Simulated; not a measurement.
# SiNi2: field gradients as cell or settings change, part 2 of 4

More tests of how the quadrupolar parameters of SiNi2 respond to changes of cell, atoms or settings. The cell is a COD entry. Its positions were relaxed in an earlier run. Planned: z stretched by -2 %, ions relaxed; z stretched by -1 %, ions relaxed; z stretched by +1 %, ions relaxed; z stretched by +2 %, ions relaxed.

DFT, PBE, plane-wave PAW, default files, scalar-relativistic, frozen cores. The steps go on from the part before.

## Step 3: Z stretched by -1 %, ions relaxed

input.yaml reads:

```yaml
crystal:
  lattice:
    - [4.99, 0.0, 0.0]
    - [0.0, 3.72, 0.0]
    - [0.0, 0.0, 6.9894]
  atoms:
    - { symbol: Si, position: [0.288751226, 0.25, 0.3858384806] }
    - { symbol: Si, position: [0.211248774, 0.75, 0.8858384806] }
    - { symbol: Si, position: [0.788751226, 0.25, 0.1141615194] }
    - { symbol: Si, position: [0.711248774, 0.75, 0.6141615194] }
    - { symbol: Ni, position: [0.95876131, 0.25, 0.7948133046], spin: 1.5 }
    - { symbol: Ni, position: [0.54123869, 0.75, 0.2948133046], spin: 1.5 }
    - { symbol: Ni, position: [0.45876131, 0.25, 0.7051866954], spin: 1.5 }
    - { symbol: Ni, position: [0.04123869, 0.75, 0.2051866954], spin: 1.5 }
    - { symbol: Ni, position: [0.3298016654, 0.25, 0.0603341543], spin: 1.5 }
    - { symbol: Ni, position: [0.1701983346, 0.75, 0.5603341543], spin: 1.5 }
    - { symbol: Ni, position: [0.8298016654, 0.25, 0.4396658457], spin: 1.5 }
    - { symbol: Ni, position: [0.6701983346, 0.75, 0.9396658457], spin: 1.5 }
magnetization:
  spin_polarized: true
kpoints:
  mp_grid: { grid: [9, 12, 6] }
scf:
  occupations: { method: fermi_dirac, width: 0.05 }
hamiltonian:
  xc: pbe
  pseudopotentials: { kind: paw, frozen_core: stored }
output:
  forces: true
  stress: true
  populations: true
  efg: { quadrupole_moments_barn: { Ni: 0.162 } }
relax:
  f_tol: 0.02
  max_steps: 60
```

On the command line:

```console
$ dft run input.yaml --threads 4 --pin off --max-ram 8192MiB --backend cpu --events-out ev --progress --plain --runs-dir out
```

Log:

```text
Warning: output.stress: scf.convergence.dr2_threshold = 1e-7 eV (the SCF's general default) is looser than the 1.2e-9 eV advised for a printed stress (1e-10 eV for each atom of the cell: 12). What an SCF threshold leaves in a stress goes as its square root, and in the free energy as the threshold itself, and one threshold admits the most on a small cell: of the crystals measured, under no hybrid functional and no lock of the moments, on runs that ended without the residual-converged pass, on stresses that held no estimate of that error, the worst erred by over 100 MPa in a component at 1e-7 eV an atom and by under 5 at 1e-10. Every solve of this run answers to scf.convergence.dr2_threshold, and the tensor of one is reported: a single SCF on the reported geometry and on this run's grids (its basis.xc_grid and basis.ecutrho_ratio typed), with scf.convergence.dr2_threshold at 1.2e-9 eV or tighter, prints it and tightens no other solve. Else set scf.convergence.dr2_threshold to 1.2e-9 eV or tighter. The threshold is an SCF's pass mark: one that does not reach it within its budget of iterations ends unconverged, or closes short of it on a stop that the run arms, and scf.convergence.dr2_threshold's page says what that costs each kind of run
Warning: RAYON_NUM_THREADS=4 ignored (pool sized by the plan → 4); use --threads N
Engine: dft, x86_64-unknown-linux-gnu
Pseudopotentials: kind: paw
Pseudopotential: Si, paw, valence charge 4, recommended cutoff 420 eV (normal), Si.paw
Pseudopotential: Ni, paw, valence charge 18, recommended cutoff 420 eV (normal), Ni.paw
Functional definition: PBE
  parameter kappa = 0.804
  parameter beta = 0.06672455060314922
  exchange = pbe_x(kappa = kappa, mu = beta*pi^2/3)
  correlation = pbe_c(beta = beta)
Crystal: 12 atoms, lattice volume = 129.743 Å³
Basis set: ecut = 420 eV, 2543 PW (Γ), exchange–correlation on 72×50×96 points (8 copies of the dense FFT grid, shifted against one another)
Bands: 104, of which v1, the nominal top of the filled ones, is band 80 counted from 1 (79 counted from 0)
Symmetry: 8 space group operations
Space group: Pnma (ITA 62), of the structure as read, at distance tolerance 5.1e-5 Å
Magnetic group: BNS 62.441 (UNI 539), of the structure as read, at distance tolerance 5.1e-5 Å
k-points: 140 of 648
Non-local potential: Si, projectors of the file, l = 0: 2, l = 1: 2, l = 2: 2
Non-local potential: Ni, projectors of the file, l = 0: 3, l = 1: 2, l = 2: 3, l = 3: 1
PAW form: soft (Blöchl's): semilocal exchange-correlation on the pseudo side does not see the compensation charge
PAW one-centre angular grid: Si, 110 points (default); XC on 64 Gauss nodes
PAW one-centre angular grid: Ni, 590 points (default); XC on 64 Gauss nodes
Initial density: superposition of atomic densities (chi_scale 0.1, normalization cell)
Starting moments: Σ|m| = 12 μB on 8 of 12 sites
Initial wavefunctions: pseudopotential atomic-orbital guess
Functional: x = pbe(κ = 0.804, μ = 0.2195149727645171), c = pbe(β = 0.06672455060314922)
SCF iter   1: F=—  HF=-49252.806631 eV  |F-HF|=—  |Δ(HF+E_count)|=         —  Δρ=9.47e-2 (↑9.47e-2 ↓3.50e-2)  dr2=6.63e0  dr2_m=3.73e0  M=6.380 μB ∫|m|=7.923 μB  β_m=0.30  ethr=3.10e-3  ⟨swp⟩=5.7  Hψ=104199  notcnv=0  defer=352
Mixer restart at iter 1: flushing history
preconditioner: auto → Kerker (q_TF=auto, 2.825 Å⁻¹)  [metal: Δε(μ)=0.000 eV  Ē_g=8.728 eV  σ=0.050 eV  W_gap=0.00  n_scr=52 (ndim 8)  ℏωp=31.9 eV  f_vac=0.000  D(μ)=10.40/eV (n_scr^D=118)]
spin=Collinear: Kerker preconditioning applied to the charge; magnetization (m = ρ↑ − ρ↓) channel mixes plain (no charge-response kernel on spin).
SCF iter   2: F=—  HF=-49252.133867 eV  |F-HF|=—  |Δ(HF+E_count)|=   6.73e-1  Δρ=7.65e-2 (↑4.91e-2 ↓7.65e-2)  dr2=1.10e0  dr2_m=4.45e0  M=4.986 μB ∫|m|=6.511 μB  β_m=0.44  ethr=3.10e-3  ⟨swp⟩=2.0  Hψ=45084  notcnv=0  defer=3745
SCF iter   3: F=—  HF=-49259.079104 eV  |F-HF|=—  |Δ(HF+E_count)|=    6.95e0  Δρ=7.29e-2 (↑4.37e-2 ↓7.29e-2)  dr2=1.30e0  dr2_m=3.93e0  M=3.686 μB ∫|m|=5.150 μB  β_m=0.25  ethr=6.90e-4  ⟨swp⟩=2.8  Hψ=44058  notcnv=0  defer=3745
SCF iter   4: F=—  HF=-49262.947808 eV  |F-HF|=—  |Δ(HF+E_count)|=    3.87e0  Δρ=5.83e-2 (↑3.91e-2 ↓5.83e-2)  dr2=7.72e-1  dr2_m=2.76e0  M=2.832 μB ∫|m|=4.088 μB  β_m=0.22  ethr=6.90e-4  ⟨swp⟩=2.1  Hψ=40230  notcnv=0  defer=3927
SCF iter   5: F=—  HF=-49264.749107 eV  |F-HF|=—  |Δ(HF+E_count)|=    1.80e0  Δρ=3.94e-2 (↑3.94e-2 ↓2.82e-2)  dr2=3.76e-1  dr2_m=1.25e0  M=2.271 μB ∫|m|=3.176 μB  β_m=0.51  ethr=4.82e-4  ⟨swp⟩=2.6  Hψ=45643  notcnv=0  defer=3927
SCF iter   6: F=—  HF=-49266.830793 eV  |F-HF|=—  |Δ(HF+E_count)|=    2.08e0  Δρ=2.63e-2 (↑1.44e-2 ↓2.63e-2)  dr2=1.17e0  dr2_m=8.02e-2  M=-0.555 μB ∫|m|=0.632 μB  β_m=0.77  ethr=2.35e-4  ⟨swp⟩=3.1  Hψ=62311  notcnv=0  defer=3961
SCF iter   7: F=—  HF=-49267.468933 eV  |F-HF|=—  |Δ(HF+E_count)|=         —  Δρ=2.06e-2 (↑6.37e-3 ↓2.06e-2)  dr2=5.25e-1  dr2_m=8.64e-2  M=-0.063 μB ∫|m|=0.074 μB  β_m=0.77  ethr=2.35e-4  ⟨swp⟩=2.3  Hψ=42314  notcnv=0  defer=4073
Mixer restart at iter 7: flushing history
SCF iter   8: F=—  HF=-49267.748316 eV  |F-HF|=—  |Δ(HF+E_count)|=   2.79e-1  Δρ=1.58e-2 (↑1.58e-2 ↓1.18e-2)  dr2=4.86e-1  dr2_m=8.21e-3  M=-0.021 μB ∫|m|=0.026 μB  β_m=0.62  ethr=2.35e-4  ⟨swp⟩=3.0  Hψ=57010  notcnv=0  defer=4075
SCF iter   9: F=—  HF=-49267.563747 eV  |F-HF|=—  |Δ(HF+E_count)|=   1.85e-1  Δρ=8.44e-3 (↑4.90e-3 ↓8.44e-3)  dr2=1.55e-1  dr2_m=6.46e-3  M=-0.019 μB ∫|m|=0.024 μB  β_m=0.59  ethr=2.35e-4  ⟨swp⟩=3.0  Hψ=58325  notcnv=0  defer=4004
SCF iter  10: F=—  HF=-49267.556730 eV  |F-HF|=—  |Δ(HF+E_count)|=   7.02e-3  Δρ=3.47e-3 (↑2.17e-3 ↓3.47e-3)  dr2=3.04e-2  dr2_m=6.19e-4  M=-0.007 μB ∫|m|=0.010 μB  β_m=0.46  ethr=9.70e-5  ⟨swp⟩=2.3  Hψ=39357  notcnv=0  defer=4004
SCF iter  11: F=—  HF=-49267.551384 eV  |F-HF|=—  |Δ(HF+E_count)|=   5.35e-3  Δρ=4.58e-4 (↑4.58e-4 ↓4.27e-4)  dr2=9.37e-4  dr2_m=3.03e-6  M=-0.001 μB ∫|m|=0.003 μB  β_m=0.63  ethr=1.90e-5  ⟨swp⟩=2.0  Hψ=40769  notcnv=0  defer=4004
SCF iter  12: F=—  HF=-49267.551901 eV  |F-HF|=—  |Δ(HF+E_count)|=   5.18e-4  Δρ=5.01e-4 (↑5.01e-4 ↓3.63e-4)  dr2=4.34e-4  dr2_m=7.86e-6  M=-0.001 μB ∫|m|=0.002 μB  β_m=0.82  ethr=5.85e-7  ⟨swp⟩=2.0  Hψ=41950  notcnv=0  defer=4004
SCF iter  13: F=—  HF=-49267.551873 eV  |F-HF|=—  |Δ(HF+E_count)|=   2.85e-5  Δρ=7.05e-5 (↑7.05e-5 ↓4.34e-5)  dr2=1.08e-5  dr2_m=9.86e-7  M=-0.000 μB ∫|m|=0.001 μB  β_m=0.91  ethr=2.71e-7  ⟨swp⟩=2.0  Hψ=38025  notcnv=0  defer=4004
SCF iter  14: F=—  HF=-49267.551872 eV  |F-HF|=—  |Δ(HF+E_count)|=   8.79e-7  Δρ=3.44e-5 (↑3.44e-5 ↓3.06e-5)  dr2=3.98e-6  dr2_m=5.70e-8  M=-0.000 μB ∫|m|=0.000 μB  β_m=0.95  ethr=6.74e-9  ⟨swp⟩=2.8  Hψ=52189  notcnv=0  defer=4004
SCF iter  15: F=-49267.551871 eV  HF=-49267.551872 eV  |F-HF|=9.28e-7  |Δ(HF+E_count)|=   4.14e-7  Δρ=1.65e-5 (↑1.65e-5 ↓1.63e-5)  dr2=1.08e-6  dr2_m=4.47e-10  M=-0.000 μB ∫|m|=0.000 μB  ethr=2.49e-9  ⟨swp⟩=2.0  Hψ=82403  notcnv=0
WARN: the starting moments were not kept: the SCF closed with an absolute magnetisation of 3.2e-5 μB, where they sum to 12 μB in size (8 sites). That is at most 0.1 of that sum. Measured as dr2_m measures the in/out step, that magnetisation stands 3.0e-10 eV from none, at or under the dr2_threshold of 1.0e-5 eV: it is no larger than a step whose dr2_m would equal this threshold. The system may hold no moment; this SCF shows only that its start led to no more than that. To try another start: raise the starting moments (crystal.atoms[].spin, magnetization.per_species, magnetization.initial_magnetization, or on a non-collinear deck that types none of these the spinor_matrix: blocks that start its atoms; where the total moment is fixed, keep their sum and leave initial_magnetization as it is; typed ones take the place of any that the run laid by itself, positive ones on a crystal's lanthanoids without a Hubbard term where scf.initial_density.shell_occupations: [] is typed) or, if the notice of its spin-set hold's release reads "site moments contracting" or "site moments show no strong build", lengthen the hold (scf.mixing.spin_hold: { on: { confirm: 4 } }). Each may lead to a state that holds a moment. A second SCF, from the converged charge density, with the starting moments and any scf.initial_density.shell_occupations laid on it anew, would have followed, and was not run: the deck does not ask for one (magnetization.retry_lost_moments is false, the default). To let it run, set magnetization.retry_lost_moments: true and run the deck again, where that key's refused combinations let it; where memory then withholds it, that run's warning says so.
SCF 1 converged in 15 iterations: F = -49267.551871 eV  dr2 = 1.08e-6
relax step   1: F+E_penalty+E_count = -49267.55187063 eV  Δ(F+E_penalty+E_count) = +0.000e0 eV  max|allowed force component| = 4.187e-2 eV/Å  Δτ_max = 0.0000 Å  (15 SCF iters, dr2 threshold 1.00e-5 eV, accepted)
[... 14 lines left out ...]
relax step   2: F+E_penalty+E_count = -49267.55221300 eV  Δ(F+E_penalty+E_count) = -3.424e-4 eV  max|allowed force component| = 3.114e-2 eV/Å  Δτ_max = 0.0017 Å  (6 SCF iters, accepted)
[... 12 lines left out ...]
relax step   3: F+E_penalty+E_count = -49267.55262378 eV  Δ(F+E_penalty+E_count) = -4.108e-4 eV  max|allowed force component| = 1.903e-3 eV/Å  Δτ_max = 0.0052 Å  (8 SCF iters, accepted)
NSCF: frozen V_eff on 140 k-points
the band table was solved once a step of the walk had ended and its energy, with any forces and stress, was formed, with the checks that follow a solve (127297 applications of the Hamiltonian). They found nothing against the state; the energy, forces and stress were not computed again (output.eigenvalues in the input reference)
SCF converged after 8 iterations
Magnetization: 0.0000 μB (80.0000 up, 80.0000 down)
Absolute magnetization: 0.0000 μB (∫|ρ↑−ρ↓|, with the PAW one-centre terms)
Spin contamination: 0.0000 ħ² per cell (⟨S²⟩ above its minimum at these occupations)
Per-site moments (μB) at R_I (Å): [(-3.26224634409788e-9, 0.943679356037102), (-3.262246292305232e-9, 0.9436793560371026), (-3.262246227661622e-9, 0.9436793560371021), (-3.2622463184585052e-9, 0.9436793560371025), (1.0986108179600488e-8, 0.963454638563205), (1.0986107484940544e-8, 0.9634546385632048), (1.0986108131580488e-8, 0.9634546385632052), (1.0986107799634116e-8, 0.9634546385632048), (5.993775708117179e-8, 0.943679356037102), (5.993775691011613e-8, 0.9436793560371026), (5.993775722557276e-8, 0.9436793560371021), (5.993775728394846e-8, 0.9436793560371025)]
Free energy (F): -49267.552624 eV
Harris-Foulkes:  -49267.552624 eV  (|F-HF|=2.28e-9)
Internal energy: -49267.506883 eV  (E = F + TS)
E sigma→0 (E₀):  -49267.529753 eV
Entropy (-TS):   -0.045741 eV (-3.812 meV/atom)
Fermi energy:    17.435926 eV
--- Per-component energies (eV) ---
[... 14 lines left out ...]
--- Forces (eV/Å), atoms counted from 1 ---
  atom   1  Si     0.00190268    -0.00000000     0.00043301
  atom   2  Si    -0.00190268     0.00000000     0.00043301
  atom   3  Si     0.00190268    -0.00000000    -0.00043301
  atom   4  Si    -0.00190268     0.00000000    -0.00043301
  atom   5  Ni     0.00049568    -0.00000000    -0.00127568
  atom   6  Ni    -0.00049568    -0.00000000    -0.00127568
  atom   7  Ni     0.00049568     0.00000000     0.00127568
  atom   8  Ni    -0.00049568    -0.00000000     0.00127568
  atom   9  Ni    -0.00097237     0.00000000    -0.00035502
  atom  10  Ni     0.00097237     0.00000000    -0.00035502
  atom  11  Ni    -0.00097237    -0.00000000     0.00035502
  atom  12  Ni     0.00097237    -0.00000000     0.00035502
  max |Σ_I F_I| component: 1.99e-17 eV/Å
--- Stress (GPa, compression-positive) ---
        3.600973       0.000000      -0.000000
        0.000000       4.025041       0.000000
       -0.000000       0.000000       5.681515
  P = ⅓ Tr σ = 4.4358 GPa (44.358 kbar)
--- PAW observables at the nuclei: V_zz in 10²¹ V/m², potentials from the cell's mean, atoms counted from 1 ---
  atom   1  Si V_zz =    +2.890607   η = 0.1891   by run symmetry: allowed
            electrostatic potential = -1368.264971 V   contact ρ = 12809.151004 e/Å³   contact ρ_s (e/Å³): all electrons -0.000000, valence -0.000000
  atom   2  Si V_zz =    +2.890607   η = 0.1891   by run symmetry: allowed
            electrostatic potential = -1368.264971 V   contact ρ = 12809.151004 e/Å³   contact ρ_s (e/Å³): all electrons -0.000000, valence -0.000000
  atom   3  Si V_zz =    +2.890607   η = 0.1891   by run symmetry: allowed
            electrostatic potential = -1368.264971 V   contact ρ = 12809.151004 e/Å³   contact ρ_s (e/Å³): all electrons -0.000000, valence -0.000000
  atom   4  Si V_zz =    +2.890607   η = 0.1891   by run symmetry: allowed
            electrostatic potential = -1368.264971 V   contact ρ = 12809.151004 e/Å³   contact ρ_s (e/Å³): all electrons -0.000000, valence -0.000000
  atom   5  Ni V_zz =    -1.666396   η = 0.9701   by run symmetry: allowed   C_q = -6.5275 MHz
            electrostatic potential = -3575.698106 V   contact ρ = 130399.842105 e/Å³   contact ρ_s (e/Å³): all electrons -0.000001, valence -0.000000
  atom   6  Ni V_zz =    -1.666396   η = 0.9701   by run symmetry: allowed   C_q = -6.5275 MHz
            electrostatic potential = -3575.698106 V   contact ρ = 130399.842105 e/Å³   contact ρ_s (e/Å³): all electrons -0.000001, valence -0.000000
  atom   7  Ni V_zz =    -1.666396   η = 0.9701   by run symmetry: allowed   C_q = -6.5275 MHz
            electrostatic potential = -3575.698106 V   contact ρ = 130399.842105 e/Å³   contact ρ_s (e/Å³): all electrons -0.000001, valence -0.000000
  atom   8  Ni V_zz =    -1.666396   η = 0.9701   by run symmetry: allowed   C_q = -6.5275 MHz
            electrostatic potential = -3575.698106 V   contact ρ = 130399.842105 e/Å³   contact ρ_s (e/Å³): all electrons -0.000001, valence -0.000000
  atom   9  Ni V_zz =    +0.895783   η = 0.6814   by run symmetry: allowed   C_q = +3.5089 MHz
            electrostatic potential = -3575.591782 V   contact ρ = 130403.611787 e/Å³   contact ρ_s (e/Å³): all electrons +0.000000, valence +0.000000
  atom  10  Ni V_zz =    +0.895783   η = 0.6814   by run symmetry: allowed   C_q = +3.5089 MHz
            electrostatic potential = -3575.591782 V   contact ρ = 130403.611787 e/Å³   contact ρ_s (e/Å³): all electrons +0.000000, valence +0.000000
  atom  11  Ni V_zz =    +0.895783   η = 0.6814   by run symmetry: allowed   C_q = +3.5089 MHz
            electrostatic potential = -3575.591782 V   contact ρ = 130403.611787 e/Å³   contact ρ_s (e/Å³): all electrons +0.000000, valence +0.000000
  atom  12  Ni V_zz =    +0.895783   η = 0.6814   by run symmetry: allowed   C_q = +3.5089 MHz
            electrostatic potential = -3575.591782 V   contact ρ = 130403.611787 e/Å³   contact ρ_s (e/Å³): all electrons +0.000000, valence +0.000000
--- Band table (eV; the first three rows and the last of 280) ---
  k-point 0 ↑: bands = ["-86.1653", "-86.1647", "-86.1602", "-86.1601", "-86.0091", "-86.0087", "-86.0020", "-86.0019", "-46.6408", "-46.6378", "-46.6364", "-46.6314", "-46.5982", "-46.5873", "-46.5706", "-46.5620", "-46.5413", "-46.5374", "-46.5126", "-46.5103", "-46.4840", "-46.4829", "-46.4821", "-46.4810", "-46.4308", "-46.4265", "-46.3918", "-46.3905", "-46.3765", "-46.3687", "-46.3343", "-46.3340", "4.6583", "7.2730", "7.3642", "9.1496", "10.6958", "11.1575", "11.9487", "12.3148", "12.5970", "12.7438", "12.9342", "12.9835", "13.2001", "13.2778", "13.4306", "13.5545", "13.9216", "13.9696", "14.0733", "14.1611", "14.2321", "14.2633", "14.6455", "14.7859", "14.8246", "14.9593", "15.0443", "15.1497", "15.2167", "15.2892", "15.4592", "15.4851", "15.5259", "15.5392", "15.5527", "15.6767", "15.7926", "15.8122", "15.8290", "16.0229", "16.0767", "16.1732", "16.2362", "16.3264", "16.4746", "16.4911", "16.8431", "17.2329", "18.1400", "18.3457", "19.3894", "19.8152", "19.9510", "20.3637", "21.0007", "21.0109", "21.6731", "22.0142", "22.5987", "22.7712", "23.5531", "23.6706", "23.9069", "25.1228", "25.3038", "25.3531", "25.9864", "26.3938", "26.5201", "27.2125", "27.6440", "27.7178"]
[... 3 lines left out ...]
--- Relaxed structure (3 steps of the walk, 3 accepted, 0 SCFs on fresh bases) ---
  F+E_penalty+E_count = -49267.55262378 eV   max|allowed force component| = 1.903e-3 eV/Å
  atoms:
    - { symbol: Si, position: [0.28834689352387105, 0.24999999999999994, 0.38678214917823744] }
    - { symbol: Si, position: [0.21165310647612895, 0.7499999999999998, 0.8867821491782376] }
    - { symbol: Si, position: [0.788346893523871, 0.24999999999999994, 0.11321785082176246] }
    - { symbol: Si, position: [0.7116531064761289, 0.7499999999999998, 0.6132178508217624] }
    - { symbol: Ni, position: [0.9597151757936099, 0.24999999999999994, 0.7945941319498372] }
    - { symbol: Ni, position: [0.5402848242063901, 0.7499999999999998, 0.29459413194983713] }
    - { symbol: Ni, position: [0.45971517579360976, 0.24999999999999994, 0.7054058680501628] }
    - { symbol: Ni, position: [0.04028482420639005, 0.7499999999999998, 0.20540586805016278] }
    - { symbol: Ni, position: [0.33004151429627376, 0.24999999999999994, 0.060827557235210425] }
    - { symbol: Ni, position: [0.16995848570372618, 0.7499999999999998, 0.5608275572352104] }
    - { symbol: Ni, position: [0.8300415142962737, 0.24999999999999994, 0.43917244276478956] }
    - { symbol: Ni, position: [0.6699584857037261, 0.7499999999999998, 0.9391724427647895] }
--- Löwdin populations: 12 sites ---
  site symbol       q [e]    m [muB]
[... 12 lines left out ...]
  spilling = 0.011283 (of n_electrons = 160.000000)
```

Run time: 3.1 min. Hardware: 4 threads of Intel Xeon Platinum 8375C at 2.90GHz (Ice Lake), shared host; peak memory 3 GiB.

Step by step:

| step | energy change (eV) | largest force component (eV/Å) |
| --- | --- | --- |
| 1 | 0.0000 | 0.042 |
| 2 | -0.0003 | 0.031 |
| 3 | -0.0008 | 0.002 |

Atom 2 and its like (Si) moved farthest, 0.007 Å; the mean move was 0.005 Å.

At the end: no gap over 0.1 eV on the mesh, largest force 0.002 eV/Å, pressure 4.4 GPa.

What changed since step 2 (V_zz in 10²¹ V/m²):

| site | atoms | V_zz, step 2 | V_zz, step 3 | η, step 2 | η, step 3 |
| --- | --- | --- | --- | --- | --- |
| Si | 1, 2, 3, … | 2.90 | 2.89 | 0.12 | 0.19 |
| Ni5 | 5, 6, 7, … | 1.63 | -1.67 | 0.88 | 0.97 |
| Ni9 | 9, 10, 11, … | 0.87 | 0.90 | 0.90 | 0.68 |

The sizes of the gradients above 0.15 moved by 2.2 % in the median, 3 % at the site that moves most (small gradients counted from 0.15; Ni9, 0.87 to 0.90), with a change of sign at Ni5 (η is near 1 before and after, so this only swaps two nearly equal components). With rigid cores the core electrons don't respond to the crystal's field.

(Part 2 of 4 ends here.)
